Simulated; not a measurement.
# C4H9BCl2: one molecule under many settings

Aim: run C4H9BCl2 under a spread of inputs, and see what each costs and gives.

The runs use an electronic-structure code, Gaussian basis; the settings change from run to run.

## Step 1: The molecule

An earlier PBE0-D4 in a triple-zeta def2 set relaxation fixed the geometry.

SMILES `CC(C)CB(Cl)Cl`, 16 atoms, charge 0, spin multiplicity 1.

Atoms are counted from 1 here; the program's logs count them from 0.

Bond lengths: C1–C2 1.521 Å, C1–H8 1.093 Å, C1–H9 1.093 Å, C1–H10 1.095 Å, C2–C3 1.522 Å, C2–C4 1.529 Å, C2–H11 1.096 Å, C3–H12 1.093 Å, C3–H13 1.095 Å, C3–H14 1.093 Å, C4–B5 1.556 Å, C4–H15 1.096 Å, C4–H16 1.103 Å, B5–Cl6 1.752 Å, B5–Cl7 1.752 Å. Angles: C2–C1–H8 111.4°, C2–C1–H9 111.1°, C2–C1–H10 110.8°, H8–C1–H9 107.9°, H8–C1–H10 107.7°, H9–C1–H10 107.7°, C1–C2–C3 110.8°, C1–C2–C4 110.9°, C1–C2–H11 108.2°, C3–C2–C4 110.7°, C3–C2–H11 108.1°, C4–C2–H11 108.0°, C2–C3–H12 111.7°, C2–C3–H13 110.6°, C2–C3–H14 111.2°, H12–C3–H13 107.9°, H12–C3–H14 107.7°, H13–C3–H14 107.7° and more.

Geometry (Å):

```
C     0.2677   -1.8406   -0.0250
C     0.4273   -0.3281    0.0135
C     0.6063    0.2336   -1.3898
C    -0.7650    0.3275    0.7103
B    -0.6601    1.8380    1.0687
Cl   -2.1015    2.8208    1.2276
Cl    0.8767    2.6080    1.4087
H     0.1759   -2.2586    0.9808
H     1.1250   -2.3150   -0.5093
H    -0.6288   -2.1228   -0.5863
H     1.3286   -0.0942    0.5916
H     0.7653    1.3148   -1.3754
H    -0.2797    0.0325   -2.0007
H     1.4646   -0.2211   -1.8901
H    -1.6843    0.1508    0.1399
H    -0.9408   -0.1680    1.6799
```

## Step 2: PBEsol/6-31G

This run has D3(BJ) with three-body dispersion.

Input file in.yaml:

```yaml
crystal:
  periodic: [false, false, false]
  atoms:
    - {symbol: C, position_ang: [0.267670, -1.840636, -0.025047]}
    - {symbol: C, position_ang: [0.427301, -0.328118, 0.013513]}
    - {symbol: C, position_ang: [0.606303, 0.233558, -1.389804]}
    - {symbol: C, position_ang: [-0.764996, 0.327502, 0.710300]}
    - {symbol: B, position_ang: [-0.660082, 1.838025, 1.068663]}
    - {symbol: Cl, position_ang: [-2.101533, 2.820778, 1.227584]}
    - {symbol: Cl, position_ang: [0.876651, 2.608002, 1.408681]}
    - {symbol: H, position_ang: [0.175935, -2.258632, 0.980809]}
    - {symbol: H, position_ang: [1.124987, -2.314970, -0.509343]}
    - {symbol: H, position_ang: [-0.628835, -2.122843, -0.586266]}
    - {symbol: H, position_ang: [1.328581, -0.094218, 0.591594]}
    - {symbol: H, position_ang: [0.765331, 1.314817, -1.375361]}
    - {symbol: H, position_ang: [-0.279712, 0.032504, -2.000695]}
    - {symbol: H, position_ang: [1.464574, -0.221055, -1.890138]}
    - {symbol: H, position_ang: [-1.684288, 0.150802, 0.139876]}
    - {symbol: H, position_ang: [-0.940785, -0.168015, 1.679932]}
basis:
  gaussian: {orbitals: 6-31G}
hamiltonian: {xc: {name: PBEsol}, dispersion: d3bjatm}
```

Command:

```bash
$ dft run in.yaml --threads 2 --pin off --events-out ev --progress --plain --max-ram 22528MiB --backend cpu
```

Output:

```text
Functional definition: PBEsol
  name "PBEsol"
  cite "Perdew et al., Phys. Rev. Lett. 100, 136406 (2008) doi:10.1103/PhysRevLett.100.136406"
  cite "Perdew, Burke & Ernzerhof, Phys. Rev. Lett. 77, 3865 (1996) doi:10.1103/PhysRevLett.77.3865"
  parent pbesol
  exchange = pbesol_x
  correlation = pbesol_c
1202 factors; integrals over basis functions are off by at most 1.6e-4 eV
mean field evaluation 1: about -29927.5212 eV, gradient 6.8e1 eV
mean field evaluation 2: about -29907.8305 eV, gradient 1.1e2 eV
mean field evaluation 4: about -29938.9108 eV, gradient 6.1e0 eV
mean field evaluation 8: about -29938.9736 eV, gradient 1.3e-1 eV
mean field -29938.97361108 eV, -1100.2369868419 hartree, gradient 7.1e-5 eV, S^2 0.000000; 0 other end points of the search recorded, 0 dependent functions left out
reference -29938.97363979 eV, -1100.2369878970 hartree; 36, 36 occupied and 53, 53 virtual orbitals, 1202 factors
Total energy: -29939.15520581 eV, -1100.2436603251 hartree
```

Run time: 1.6 s. Hardware: 2 threads of AMD EPYC 7R13, shared host.

## Step 3: r2SCAN0/def2-mTZVPP

Set apart from the defaults: a grid of angular degree 11, a point charge of 1.00 e beside it, D3(BJ) with three-body dispersion, the search for lower states set to off.

Changes to in.yaml since step 2:

```diff
@@ -20,3 +20,5 @@
 basis:
-  gaussian: {orbitals: 6-31G}
-hamiltonian: {xc: {name: PBEsol}, dispersion: d3bjatm}
+  gaussian: {orbitals: def2-mTZVPP, final_grid: {core_spheres: 5, valence_spheres: 4, degree: 11}, point_charges: [{charge: 1.00, position_ang: [5.935, 0.479, -0.297]}]}
+hamiltonian: {xc: {name: r2SCAN0}, dispersion: d3bjatm}
+scf: {lower_state_search: off}
+output: {forces: true}
```

The command is unchanged.

Output, cut to the lines that bear on the results:

```text
Functional definition: r2SCAN0
  name "r2SCAN0"
  cite "Bursch, Neugebauer, Ehlert & Grimme, J. Chem. Phys. 156, 134105 (2022) doi:10.1063/5.0086040"
  cite "Furness, Kaplan, Ning, Perdew & Sun, J. Phys. Chem. Lett. 11, 8208 (2020) doi:10.1021/acs.jpclett.0c02405"
  cite "Furness, Kaplan, Ning, Perdew & Sun, J. Phys. Chem. Lett. 11, 9248 (2020) doi:10.1021/acs.jpclett.0c03077"
  parent r2scan
[...]
1792 factors; integrals over basis functions are off by at most 1.3e-3 eV
[...]
mean field -30016.29107753 eV, -1103.0783513264 hartree, gradient 1.5e-6 eV, S^2 0.000000; 0 other end points of the search recorded, 0 dependent functions left out
[...]
reference -30016.29108536 eV, -1103.0783516142 hartree; 36, 36 occupied and 158, 158 virtual orbitals, 1792 factors
Total energy: -30016.44013264 eV, -1103.0838290008 hartree
[...]
Atom 8 at     1.124987    -2.314970    -0.509343 Å, force    -0.099555     0.066666    -0.002157 eV/Å
Atom 9 at    -0.628835    -2.122843    -0.586266 Å, force     0.166519     0.102437     0.096086 eV/Å
Atom 10 at     1.328581    -0.094218     0.591594 Å, force    -0.048074    -0.069015     0.003578 eV/Å
Atom 11 at     0.765331     1.314817    -1.375361 Å, force    -0.032174    -0.094453    -0.001987 eV/Å
Atom 12 at    -0.279712     0.032504    -2.000695 Å, force     0.160171     0.064113     0.145152 eV/Å
Atom 13 at     1.464574    -0.221055    -1.890138 Å, force    -0.106902    -0.020560     0.018205 eV/Å
Atom 14 at    -1.684288     0.150802     0.139876 Å, force     0.035335    -0.012500     0.071652 eV/Å
Atom 15 at    -0.940785    -0.168015     1.679932 Å, force     0.001994     0.016605    -0.120357 eV/Å
Dipole moment:    -0.261916    -0.316296    -0.050043 e Å
Checks for a lower state left out: stability, starts, cluster_reference, orbital_swaps, neighbouring_geometries, increment
```

Run time: 4.9 s. Hardware: 2 threads of AMD EPYC 7R13, shared host.

Largest force 0.479 eV/Å, dipole 1.99 D.

## Step 4: revPBE0/def2-mTZVP

Set apart from the defaults: charge -1, multiplicity 2, density fitting with cc-pVTZ-jkfit, D3(BJ) with three-body dispersion, the search for lower states set to light.

Changes to in.yaml since step 3:

```diff
@@ -20,5 +20,7 @@
 basis:
-  gaussian: {orbitals: def2-mTZVPP, final_grid: {core_spheres: 5, valence_spheres: 4, degree: 11}, point_charges: [{charge: 1.00, position_ang: [5.935, 0.479, -0.297]}]}
-hamiltonian: {xc: {name: r2SCAN0}, dispersion: d3bjatm}
-scf: {lower_state_search: off}
+  gaussian: {orbitals: def2-mTZVP, fitting: {mean_field: cc-pVTZ-jkfit}}
+total_charge: -1
+magnetization: {spin_polarized: true, initial_magnetization: 1}
+hamiltonian: {xc: {name: revPBE0}, dispersion: d3bjatm}
+scf: {lower_state_search: light}
 output: {forces: true}
```

The command is unchanged.

Output, cut to the lines that bear on the results:

```text
Functional definition: revPBE0
  name "revPBE0"
  cite "Zhang & Yang, Phys. Rev. Lett. 80, 890 (1998) doi:10.1103/PhysRevLett.80.890"
  cite "Adamo & Barone, J. Chem. Phys. 110, 6158 (1999) doi:10.1063/1.478522"
  cite "Perdew, Burke & Ernzerhof, Phys. Rev. Lett. 77, 3865 (1996) doi:10.1103/PhysRevLett.77.3865"
[...]
907 factors; integrals over basis functions are off by at most 2.7e-1 eV
[...]
mean field -30014.45546747 eV, -1103.0108939011 hartree, gradient 4.6e-5 eV, S^2 0.755246; 0 other end points of the search recorded, 0 dependent functions left out
[...]
reference -30014.45551641 eV, -1103.0108956993 hartree; 37, 36 occupied and 129, 130 virtual orbitals, 907 factors
Total energy: -30015.38217968 eV, -1103.0449499465 hartree
Atom 0 at     0.267670    -1.840636    -0.025047 Å, force     0.130568    -0.088361    -0.095886 eV/Å
[...]
Atom 6 at     0.876651     2.608002     1.408681 Å, force     2.029103     0.905333     0.634229 eV/Å
Atom 7 at     0.175935    -2.258632     0.980809 Å, force    -0.041604     0.030819     0.059133 eV/Å
Atom 8 at     1.124987    -2.314970    -0.509343 Å, force     0.107870    -0.139683    -0.074712 eV/Å
Atom 9 at    -0.628835    -2.122843    -0.586266 Å, force    -0.056743    -0.001860    -0.018733 eV/Å
Atom 10 at     1.328581    -0.094218     0.591594 Å, force     0.007937     0.038184    -0.003450 eV/Å
Atom 11 at     0.765331     1.314817    -1.375361 Å, force    -0.127229    -0.043726     0.150074 eV/Å
Atom 12 at    -0.279712     0.032504    -2.000695 Å, force    -0.059406     0.006187    -0.005780 eV/Å
Atom 13 at     1.464574    -0.221055    -1.890138 Å, force     0.134358    -0.125247    -0.109355 eV/Å
Atom 14 at    -1.684288     0.150802     0.139876 Å, force    -0.025750    -0.102227    -0.166647 eV/Å
Atom 15 at    -0.940785    -0.168015     1.679932 Å, force     0.034699    -0.866890     0.082451 eV/Å
Dipole moment:     0.278992    -0.708494    -0.364103 e Å
```

It took 8 s on 2 threads of AMD EPYC 7R13, shared host.

Largest force 2.311 eV/Å, ⟨S²⟩ 0.755.

## Step 5: wB97X-V/cc-pVTZ

Options: coordinates scaled by 1.12.

Input file in.yaml:

```yaml
crystal:
  periodic: [false, false, false]
  atoms:
    - {symbol: C, position_ang: [0.299790, -2.061512, -0.028053]}
    - {symbol: C, position_ang: [0.478577, -0.367492, 0.015134]}
    - {symbol: C, position_ang: [0.679059, 0.261585, -1.556580]}
    - {symbol: C, position_ang: [-0.856796, 0.366802, 0.795536]}
    - {symbol: B, position_ang: [-0.739292, 2.058588, 1.196903]}
    - {symbol: Cl, position_ang: [-2.353717, 3.159271, 1.374894]}
    - {symbol: Cl, position_ang: [0.981849, 2.920962, 1.577722]}
    - {symbol: H, position_ang: [0.197048, -2.529668, 1.098506]}
    - {symbol: H, position_ang: [1.259986, -2.592767, -0.570464]}
    - {symbol: H, position_ang: [-0.704296, -2.377584, -0.656617]}
    - {symbol: H, position_ang: [1.488011, -0.105524, 0.662585]}
    - {symbol: H, position_ang: [0.857170, 1.472595, -1.540404]}
    - {symbol: H, position_ang: [-0.313277, 0.036404, -2.240779]}
    - {symbol: H, position_ang: [1.640323, -0.247582, -2.116955]}
    - {symbol: H, position_ang: [-1.886403, 0.168898, 0.156662]}
    - {symbol: H, position_ang: [-1.053679, -0.188177, 1.881524]}
basis:
  gaussian: {orbitals: cc-pVTZ}
hamiltonian: {xc: {name: wB97X-V}}
```

Command:

```bash
$ dft run in.yaml --threads 2 --pin off --events-out ev --progress --plain --max-ram 22528MiB --backend cuda --devices 0, --max-vram 18GiB
```

Output, cut to the lines that bear on the results:

```text
Functional definition: wB97X-V
  name "wB97X-V"
  cite "Mardirossian & Head-Gordon, Phys. Chem. Chem. Phys. 16, 9904 (2014) doi:10.1039/C3CP54374A"
  cite "Becke, J. Chem. Phys. 107, 8554 (1997) doi:10.1063/1.475007"
  cite "Vydrov & Van Voorhis, J. Chem. Phys. 133, 244103 (2010) doi:10.1063/1.3521275"
[...]
      + integral(e_c_pw_opposite_spin*poly(b97_u_opposite, cos0, cos1)) + vv10(b, c)
1984 factors; their error is unknown
466 factors; integrals over basis functions are off by at most 3.1e-5 eV
[...]
mean field -30012.86094202 eV, -1102.9522961713 hartree, gradient 2.7e-5 eV, S^2 0.000000; 0 other end points of the search recorded, 0 dependent functions left out
reference -30012.86093955 eV, -1102.9522960808 hartree; 36, 36 occupied and 308, 308 virtual orbitals, 1984 factors
Total energy: -30012.86093955 eV, -1102.9522960808 hartree
```

Wall time 8 s (1 × H100 (card shared with other runs) with 2 threads of AMD EPYC 7R13, shared host); peak host memory 0.99 GiB.

## Step 6: CCSD/def2-SVPD

Options: atoms shaken by 0.08 Å, a grid of angular degree 11, the search for lower states set to light.

Input file in.yaml:

```yaml
crystal:
  periodic: [false, false, false]
  atoms:
    - {symbol: C, position_ang: [0.269175, -1.861675, -0.077082]}
    - {symbol: C, position_ang: [0.400995, -0.273184, 0.025525]}
    - {symbol: C, position_ang: [0.649452, 0.373164, -1.340027]}
    - {symbol: C, position_ang: [-0.818566, 0.344503, 0.764750]}
    - {symbol: B, position_ang: [-0.720929, 1.727105, 1.145037]}
    - {symbol: Cl, position_ang: [-2.205474, 2.802392, 1.244386]}
    - {symbol: Cl, position_ang: [0.731132, 2.560505, 1.468727]}
    - {symbol: H, position_ang: [0.163257, -2.206343, 0.834349]}
    - {symbol: H, position_ang: [1.017251, -2.365910, -0.516543]}
    - {symbol: H, position_ang: [-0.682666, -2.096546, -0.592391]}
    - {symbol: H, position_ang: [1.429284, -0.040425, 0.627387]}
    - {symbol: H, position_ang: [0.941409, 1.262274, -1.378735]}
    - {symbol: H, position_ang: [-0.358028, 0.074214, -1.853450]}
    - {symbol: H, position_ang: [1.523517, -0.160136, -2.081653]}
    - {symbol: H, position_ang: [-1.723622, 0.080682, 0.241659]}
    - {symbol: H, position_ang: [-0.956744, -0.206176, 1.624018]}
basis:
  gaussian: {orbitals: def2-SVPD, final_grid: {core_spheres: 5, valence_spheres: 4, degree: 11}}
hamiltonian: {xc: {name: HF}}
correlation: {method: ccsd}
scf: {lower_state_search: light}
```

Same command.

Output, cut to the lines that bear on the results:

```text
Functional definition: HF
  name "HF"
  cite "Fock, Z. Phys. 61, 126 (1930) doi:10.1007/BF01340294"
  parent pbe
[...]
2208 factors; integrals over basis functions are off by at most 9.7e-4 eV
[...]
mean field -29932.49917859 eV, -1099.9990558364 hartree, gradient 2.5e-6 eV, S^2 0.000000; 0 other end points of the search recorded, 0 dependent functions left out
15 core orbitals not correlated: weight in the atoms' cores, before any rotation towards them, 1.000 or more for the frozen orbitals, at most 0.000 for the correlated occupied ones
reference -29932.49917859 eV, -1099.9990558364 hartree; 21, 21 occupied and 190, 190 virtual orbitals, 2208 factors
second order -26.75929289 eV of doubles, -0.00000000 eV of singles
cycle   1  -28.11524539 eV  change    -1.4e0 eV  update   1.1e-1
[...]
cycle   9  -28.88719893 eV  change    5.2e-6 eV  update   1.8e-5
Total energy: -29961.38637752 eV, -1101.0606408166 hartree
```

Run time: 6 s. Hardware: 1 × H100 (card shared with other runs) with 2 threads of AMD EPYC 7R13, shared host.

T1 0.011.

(Part 1 of 2 ends here.)
